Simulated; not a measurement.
**BaS: response to strain**

Aim: deform BaS (zz strain of -3 %) and compute stress, forces and field gradients with LAPW, PAW and all-electron datasets made for the crystal.

Program: an electronic-structure code. Level of theory: DFT PBE, scalar-relativistic. These are calculated values, not measurements.

## 1. The system as given

Symmetry: Fm-3m, No. 225, cubic system. Conventional cell: a = 6.388 Å, b = 6.388 Å, c = 6.388 Å, α = 90.00°, β = 90.00°, γ = 90.00°. Around Ba (site symmetry m-3m) lie 6 S at 3.19 Å. S (site symmetry m-3m) has 6 Ba at 3.19 Å as nearest neighbours.

Coordinates:

```xyz
2
Lattice="0.0000 3.1938 3.1938 3.1938 0.0000 3.1938 3.1938 3.1938 0.0000" Properties=species:S:1:pos:R:3 pbc="T T T"
Ba    0.0000    0.0000    0.0000
S     3.1938    3.1938    3.1938
```

Atoms are numbered in the order of the input: Ba1, S2.

## 2. After the deformation

Space group Fm-3m before, I4/mmm after.

## 3. All-electron LAPW

The input, input.yaml:

```yaml
crystal:
  lattice:
    - [0.0, 3.19375, 3.0979375]
    - [3.19375, 0.0, 3.0979375]
    - [3.19375, 3.19375, 0.0]
  atoms:
    - { symbol: Ba, position: [0.0, 0.0, 0.0] }
    - { symbol: S, position: [0.5, 0.5, 0.5] }
kpoints:
  mp_grid: { grid: [8, 8, 8] }
  band_path:
    path:
      - [0.0, 0.0, 0.0]
      - [0.0, 0.5, 0.5]
      - [0.25, 0.75, 0.5]
      - [0.0, 0.5, 0.0]
      - [0.0, 0.0, 0.0]
      - [0.5, 0.5, 0.0]
      - [0.3828515251, 0.6171484749, 0.0]
      - [-0.3828515251, 0.3828515251, 0.0]
      - [0.0, 0.0, 0.0]
    npoints: 5
scf:
  occupations: { method: fermi_dirac, width: 0.02 }
hamiltonian:
  xc: pbe
  pseudopotentials: { kind: all_electron, lapw: { basis_error: 0.00025 } }
output:
  forces: true
  stress: true
  eigenvalues: true
```

On the command line:

```console
dft run input.yaml --threads 1 --pin off --max-ram 3072MiB --backend cpu --events-out ev --progress --plain --runs-dir out
```

What it wrote:

```text
LAPW: plane waves up to 6.675 Å⁻¹, error target 2.5e-4 eV per atom; small_component_spin mean_spin; S in spheres of 1.466 Å, 14 of its electrons in bands, Dirac shells []; Ba in spheres of 1.632 Å, 28 of its electrons in bands, Dirac shells []
Engine: dft
Pseudopotentials: kind: all_electron
Pseudopotential: Ba, LAPW, valence charge 28, Koelling and Harmon's equation, gaussian nucleus
Pseudopotential: S, LAPW, valence charge 14, Koelling and Harmon's equation, gaussian nucleus
Functional definition: PBE
  parameter kappa = 0.804
  parameter beta = 0.06672455060314922
  exchange = pbe_x(kappa = kappa, mu = beta*pi^2/3)
  correlation = pbe_c(beta = beta)
Crystal: 2 atoms, lattice volume = 63.198 Å³
Basis set: ecut = 169.73460761054127 eV, 323 PW (Γ), exchange–correlation at level 2
Bands: 26, of which v1, the nominal top of the filled ones, is band 21 counted from 1 (20 counted from 0)
Symmetry: 16 space group operations
Space group: I4/mmm (ITA 139), of the structure as read, at distance tolerance 4.0e-5 Å
k-points: 59 of 512
Non-local potential: Ba, projectors of the file, none
Non-local potential: S, projectors of the file, none
Initial density: superposition of atomic densities (chi_scale 0.1, normalization cell, long waves kept (reshape's long-wave potential 0.00 eV rms))
Initial wavefunctions: plane waves of lowest kinetic energy (no species holds an atomic orbital)
Functional: x = pbe(κ = 0.804, μ = 0.2195149727645171), c = pbe(β = 0.06672455060314922)
iter 1 solved again at ethr=2.96e-3 eV; its pass at ethr=1.00e-1 eV (dr2=1.24e0 eV) is discarded
SCF iter   1: F=—  HF=-232239.614596 eV  |F-HF|=—  |Δ(HF+E_count)|=         —  Δρ=2.89e-2  dr2=1.24e0  ethr=2.96e-3  ⟨swp⟩=2.0  Hψ=9863  notcnv=0
preconditioner: auto → none  [insulator: Δε(μ)=3.054 eV  Ē_g=12.679 eV  σ=0.020 eV  W_gap=1.00  n_scr=14 (ndim 8)  ℏωp=17.5 eV  f_vac=0.000  D(μ)=0.00/eV (n_scr^D=0)  ε∞_Penn≈2.9]
iter 2 solved again at ethr=8.04e-5 eV; its pass at ethr=2.96e-3 eV (dr2=3.38e-2 eV) is discarded
SCF iter   2: F=—  HF=-232239.218850 eV  |F-HF|=—  |Δ(HF+E_count)|=   3.96e-1  Δρ=6.27e-3  dr2=3.38e-2  ethr=8.04e-5  ⟨swp⟩=2.2  Hψ=8834  notcnv=0  defer=1
SCF iter   3: F=—  HF=-232239.174599 eV  |F-HF|=—  |Δ(HF+E_count)|=   4.43e-2  Δρ=4.88e-3  dr2=3.22e-2  ethr=8.04e-5  ⟨swp⟩=3.1  Hψ=5744  notcnv=0
SCF iter   4: F=—  HF=-232239.185652 eV  |F-HF|=—  |Δ(HF+E_count)|=         —  Δρ=9.99e-4  dr2=1.24e-3  ethr=7.66e-5  ⟨swp⟩=2.7  Hψ=5385  notcnv=0
the basis was enlarged: its passes take 356.9 KiB over the memory plan, 1 of 1 planned eigensolver slots
SCF iter   5: F=—  HF=-232239.186569 eV  |F-HF|=—  |Δ(HF+E_count)|=   9.17e-4  Δρ=1.70e-4  dr2=3.12e-5  ethr=2.95e-6  ⟨swp⟩=3.0  Hψ=5401  notcnv=0
SCF iter   6: F=—  HF=-232239.186630 eV  |F-HF|=—  |Δ(HF+E_count)|=   6.10e-5  Δρ=2.46e-5  dr2=4.93e-7  ethr=7.42e-8  ⟨swp⟩=3.0  Hψ=5311  notcnv=0
SCF iter   7: F=-232239.186632 eV  HF=-232239.186632 eV  |F-HF|=4.15e-8  |Δ(HF+E_count)|=   2.01e-6  Δρ=3.62e-6  dr2=7.48e-9  ethr=1.17e-9  ⟨swp⟩=3.0  Hψ=5397  notcnv=0
SCF 1 converged in 7 iterations: F = -232239.186632 eV  dr2 = 7.48e-9
NSCF: frozen V_eff on 41 k-points
SCF converged after 7 iterations
Free energy (F): -232239.186632 eV
Harris-Foulkes:  -232239.186632 eV  (|F-HF|=4.15e-8)
Internal energy: -232239.186632 eV  (E = F + TS)
E sigma→0 (E₀):  -232239.186632 eV
Fermi energy:    9.293871 eV
--- Per-component energies (eV) ---
  E_band       = -3415.869245
  E_kinetic    = 246793.249968
  E_xc         = -6093.839975
  E_electrostatic = -472938.596626  (all electrons and nuclei)
  E_smearing   = -0.000000  (= −TS)
  E_closure    = 0.000000  (closes the sum)
  E_atoms      = -232228.982511  (free atoms, spherical and without spin; not in F)
  Σ components = -232239.186632   (vs F -232239.186632, Δ=0.00e0)
  Basis errors (estimates in eV, not in F): energy 1.5e-4 per atom: plane waves 1.4e-4 (7.0e-5 summed), levels above the bands 4.8e-89, relativity 5.9e-9, radial functions 1.1e-5, core shells 1.3e-11; eigenvalues (radial functions only) 8.6e-7; not estimated: angular momenta, meshes, grids; target (lapw.basis_error) 2.5e-4; muffin-tin radii S 1.466 Å, Ba 1.632 Å
--- Forces (eV/Å), atoms counted from 1 ---
  atom   1  Ba     0.00000000     0.00000000     0.00000000
  atom   2  S      0.00000000     0.00000000     0.00000000
  max |Σ_I F_I| component: 1.58e-30 eV/Å
--- Stress (GPa, compression-positive) ---
        1.427734       0.000000       0.000000
        0.000000       1.427734      -0.000000
        0.000000      -0.000000       4.439125
  P = ⅓ Tr σ = 2.4315 GPa (24.315 kbar)
--- Band table (eV; the first three rows and the last of 59) ---
  k-point 0: bands = ["-227.4759", "-194.8637", "-164.5985", "-164.5985", "-164.5919", "-139.6367", "-139.6367", "-139.6277", "-73.3853", "-73.3803", "-73.3803", "-73.3776", "-73.3702", "-17.6491", "-2.7171", "-2.7027", "-2.7027", "-2.1474", "8.1498", "8.1498", "8.2618", "11.9837", "12.0893", "12.0893", "12.3107", "13.0231"]
  k-point 1: bands = ["-227.4759", "-194.8637", "-164.5985", "-164.5985", "-164.5919", "-139.6367", "-139.6367", "-139.6277", "-73.3853", "-73.3803", "-73.3803", "-73.3776", "-73.3702", "-17.6414", "-3.0953", "-2.7150", "-2.7114", "-1.7478", "7.7824", "7.9538", "8.0174", "12.1254", "12.3272", "12.4671", "12.5744", "13.4546"]
  k-point 2: bands = ["-227.4759", "-194.8637", "-164.5985", "-164.5985", "-164.5919", "-139.6367", "-139.6367", "-139.6277", "-73.3853", "-73.3803", "-73.3803", "-73.3776", "-73.3702", "-17.6228", "-3.5754", "-2.7321", "-2.7241", "-1.2344", "7.0582", "7.5618", "7.5833", "12.3356", "12.9943", "13.0725", "13.7718", "14.5447"]
  k-point 58: bands = ["-227.4759", "-194.8637", "-164.5985", "-164.5985", "-164.5919", "-139.6367", "-139.6367", "-139.6277", "-73.3853", "-73.3802", "-73.3802", "-73.3776", "-73.3702", "-17.5765", "-3.2664", "-2.9387", "-2.9387", "-2.0682", "7.9068", "8.0606", "8.0606", "10.3296", "14.3490", "14.5133", "15.9245", "15.9245"]
```

It took 20 s on 1 thread of Arm Neoverse V1, shared host; peak memory 0.36 GiB.

Result: pressure 2.43 GPa; gap 2.07 eV, indirect from Γ to M.

## 4. PAW on the default files

The input, input.yaml:

```yaml
crystal:
  lattice:
    - [0.0, 3.19375, 3.0979375]
    - [3.19375, 0.0, 3.0979375]
    - [3.19375, 3.19375, 0.0]
  atoms:
    - { symbol: Ba, position: [0.0, 0.0, 0.0] }
    - { symbol: S, position: [0.5, 0.5, 0.5] }
kpoints:
  mp_grid: { grid: [8, 8, 8] }
scf:
  occupations: { method: fermi_dirac, width: 0.02 }
hamiltonian:
  xc: pbe
  pseudopotentials: { kind: paw }
output:
  forces: true
  stress: true
  eigenvalues: true
  efg: { contact_densities: true }
  write_density: true
  write_potential: true
  elf: true
  volumetric_format: npy
```

On the command line:

```console
dft run input.yaml --threads 1 --pin off --max-ram 3072MiB --backend cpu --events-out ev --progress --plain --runs-dir out
```

What it wrote (excerpt; [...] marks lines left out):

```text
Ba: output.efg is read without spin–orbit coupling, which moves field gradients at and beside such atoms by some per cent and up to a factor of two; PAW files take it under magnetization.noncollinear and magnetization.spin_orbit
[...]
Pseudopotentials: kind: paw
Pseudopotential: Ba, paw, valence charge 10, recommended cutoff 420 eV (normal)
Pseudopotential: S, paw, valence charge 6, recommended cutoff 420 eV (normal)
[... 1 set-up line as earlier in the session ...]
[...]
Crystal: 2 atoms, lattice volume = 63.198 Å³
Basis set: ecut = 420 eV, 1235 PW (Γ), exchange–correlation on 60×60×64 points (8 copies of the dense FFT grid, shifted against one another)
Bands: 12, of which v1, the nominal top of the filled ones, is band 8 counted from 1 (7 counted from 0)
[... 2 set-up lines as earlier in the session ...]
k-points: 59 of 512
[...]
Fermi energy:    7.190683 eV
[...]
--- Forces (eV/Å), atoms counted from 1 ---
  atom   1  Ba     0.00000000    -0.00000000     0.00000000
  atom   2  S      0.00000000     0.00000000    -0.00000000
[...]
--- Stress (GPa, compression-positive) ---
        1.428912       0.000000       0.000000
        0.000000       1.428912       0.000000
        0.000000       0.000000       4.440507
  P = ⅓ Tr σ = 2.4328 GPa (24.328 kbar)
--- PAW observables at the nuclei: V_zz in 10²¹ V/m², potentials from the cell's mean, atoms counted from 1 ---
  atom   1  Ba V_zz =    -4.082308   η = 0.0000   by run symmetry: allowed
            electrostatic potential = -9622.362369 V   contact ρ = 2065464.382775 e/Å³
  atom   2  S  V_zz =    -1.175762   η = 0.0000   by run symmetry: allowed
            electrostatic potential = -1635.563482 V   contact ρ = 19765.500191 e/Å³
--- Band table (eV; the first three rows and the last of 59) ---
  k-point 0: bands = ["-19.7499", "-4.8187", "-4.8047", "-4.8047", "-4.2504", "6.0467", "6.0467", "6.1589", "9.8810", "9.9858", "9.9858", "10.2072"]
[...]
```

It took 6.2 s on 1 thread of Arm Neoverse V1, shared host; peak memory 0.41 GiB.

In short: pressure 2.43 GPa; gap on the k mesh 2.07 eV; Vzz Ba1 -4.08 (η = 0.00), S2 -1.18 (η = 0.00) (10²¹ V/m²).

The fields are shown in the conventional cell of this run's space group, carried over from its grid by interpolation.

Density in a lattice plane of the grid's cell (edges 4.52 and 6.20 Å, at 0.000 of the third edge), which holds Ba and S.

Ten even steps from '0' (0.01 e/Å³) to '9' (1.36 e/Å³):
```
469941000000014996
999621000000012699
664210000000001246
221000000000000012
110000000000000001
211100000000000111
443210000000001234
876421000000012467
467631000000013676
037631000000013673
467631000000013676
876421000000012467
443210000000001234
211100000000000111
110000000000000001
221000000000000012
664210000000001246
999621000000012699
469941000000014996
138952000000025983
```
Columns run along the first of these edges and rows up along the second, over one cell in 18 and 20 even steps from the bottom left corner. Atoms in the plane (fractional): Ba at (0.00, 0.00), S at (0.00, 0.50).

ELF in the same plane.

Ten even steps from '0' (0.00) to '9' (0.88):
```
137996100000169973
889984000000048998
999741000000014799
543210000000001234
111100000000000111
666543100000134566
999986410001468999
899998520002589999
248998620002689984
016998630003689961
248998620002689984
899998520002589999
999986410001468999
666543100000134566
111100000000000111
543210000000001234
999741000000014799
889984000000048998
137996100000169973
005996100000169950
```
Columns run along the first of these edges and rows up along the second, over one cell in 18 and 20 even steps from the bottom left corner. Atoms in the plane (fractional): Ba at (0.00, 0.00), S at (0.00, 0.50).

Both are smooth fields of the valence electrons: close to the nuclei they are not physical.

Outside the cores ELF peaks at 0.87 in the shell around S, 0.9 Å from S.

## 5. All-electron PAW on datasets made for the crystal

Changes to input.yaml since step 4:

```diff
@@ -14,3 +14,3 @@
   xc: pbe
-  pseudopotentials: { kind: paw }
+  pseudopotentials: { kind: all_electron, datasets: crystal }
 output:
@@ -20,5 +20 @@
   efg: { contact_densities: true }
-  write_density: true
-  write_potential: true
-  elf: true
-  volumetric_format: npy
```

On the command line:

```console
dft run input.yaml --threads 1 --pin off --max-ram 3072MiB --backend cpu --events-out ev --progress --plain --runs-dir out
```

What it wrote (excerpt; [...] marks lines left out):

```text
[...]
Ba: output.efg is read without spin–orbit coupling, which moves field gradients at and beside such atoms by some per cent and up to a factor of two; PAW files take it under magnetization.noncollinear and magnetization.spin_orbit
[...]
[... 1 set-up line as earlier in the session ...]
Pseudopotential: Ba, paw, valence charge 10, recommended cutoff 260 eV (normal), Koelling and Harmon's equation, gaussian nucleus
Pseudopotential: S, paw, valence charge 6, recommended cutoff 260 eV (normal), Koelling and Harmon's equation, gaussian nucleus
[... 1 set-up line as earlier in the session ...]
[...]
Crystal: 2 atoms, lattice volume = 63.198 Å³
Basis set: ecut = 260 eV, 601 PW (Γ), exchange–correlation on 48×48×48 points (8 copies of the dense FFT grid, shifted against one another)
Bands: 12, of which v1, the nominal top of the filled ones, is band 8 counted from 1 (7 counted from 0)
[... 1 set-up line as earlier in the session ...]
[...]
--- Forces (eV/Å), atoms counted from 1 ---
  atom   1  Ba    -0.00000000     0.00000000     0.00000000
  atom   2  S      0.00000000    -0.00000000     0.00000000
[...]
--- Stress (GPa, compression-positive) ---
        1.427729       0.000000       0.000000
        0.000000       1.427729       0.000000
        0.000000       0.000000       4.438877
  P = ⅓ Tr σ = 2.4314 GPa (24.314 kbar)
--- PAW observables at the nuclei: V_zz in 10²¹ V/m², potentials from the cell's mean, atoms counted from 1 ---
  atom   1  Ba V_zz =    -4.092564   η = -0.0000   by run symmetry: allowed
            electrostatic potential = -9622.300544 V   contact ρ = 2065103.911272 e/Å³
  atom   2  S  V_zz =    -1.176379   η = 0.0000   by run symmetry: allowed
            electrostatic potential = -1635.415753 V   contact ρ = 19783.593022 e/Å³
--- Band table (eV; the first three rows and the last of 59) ---
  k-point 0: bands = ["-17.6492", "-2.7171", "-2.7028", "-2.7028", "-2.1473", "8.1498", "8.1498", "8.2618", "11.9839", "12.0893"]
[...]
```

It took 9.1 s on 1 thread of Arm Neoverse V1, shared host; peak memory 0.47 GiB.

Result: pressure 2.43 GPa; gap on the k mesh 2.07 eV; Vzz Ba1 -4.09 (η = 0.00), S2 -1.18 (η = 0.00) (10²¹ V/m²).

## 6. Stress and forces compared

Stress (GPa, compression positive):

```
          method    xx    yy    zz    yz    xz    xy
            LAPW  1.43  1.43  4.44  0.00  0.00  0.00
             PAW  1.43  1.43  4.44  0.00  0.00  0.00
crystal datasets  1.43  1.43  4.44  0.00  0.00  0.00
```

| method | pressure (GPa) | gap on the k mesh (eV) | Vzz Ba1 (10²¹ V/m²) | Vzz S2 (10²¹ V/m²) | SCF cycles, all passes |
| --- | --- | --- | --- | --- | --- |
| LAPW | 2.43 | 2.07 | – | – | 7 |
| PAW | 2.43 | 2.07 | -4.08 | -1.18 | 6 |
| crystal datasets | 2.43 | 2.07 | -4.09 | -1.18 | 8 |

## 7. Summary of results

```
                                 quantity                                           value
                                 pressure  LAPW 2.43, PAW 2.43, crystal datasets 2.43 GPa
largest shear or deviatoric stress (LAPW)                                        2.01 GPa
```

What this shows: The largest part of the stress beyond the pressure is 2.01 GPa in size, in the zz component; the atoms are carried along and not relaxed. No run of the undeformed cell stands beside it, so the pressure holds what the given cell had before the change. PAW: stress within 0.01 GPa of LAPW. Crystal datasets: stress within 0.01 GPa of LAPW. Spin-orbit coupling is left out, though the cell holds Ba; in elements this heavy it can shift bands and gaps by tenths of an eV.

The gaps are Kohn-Sham values of a semilocal functional, not quasiparticle or optical gaps. Such gaps usually fall short of the measured ones.
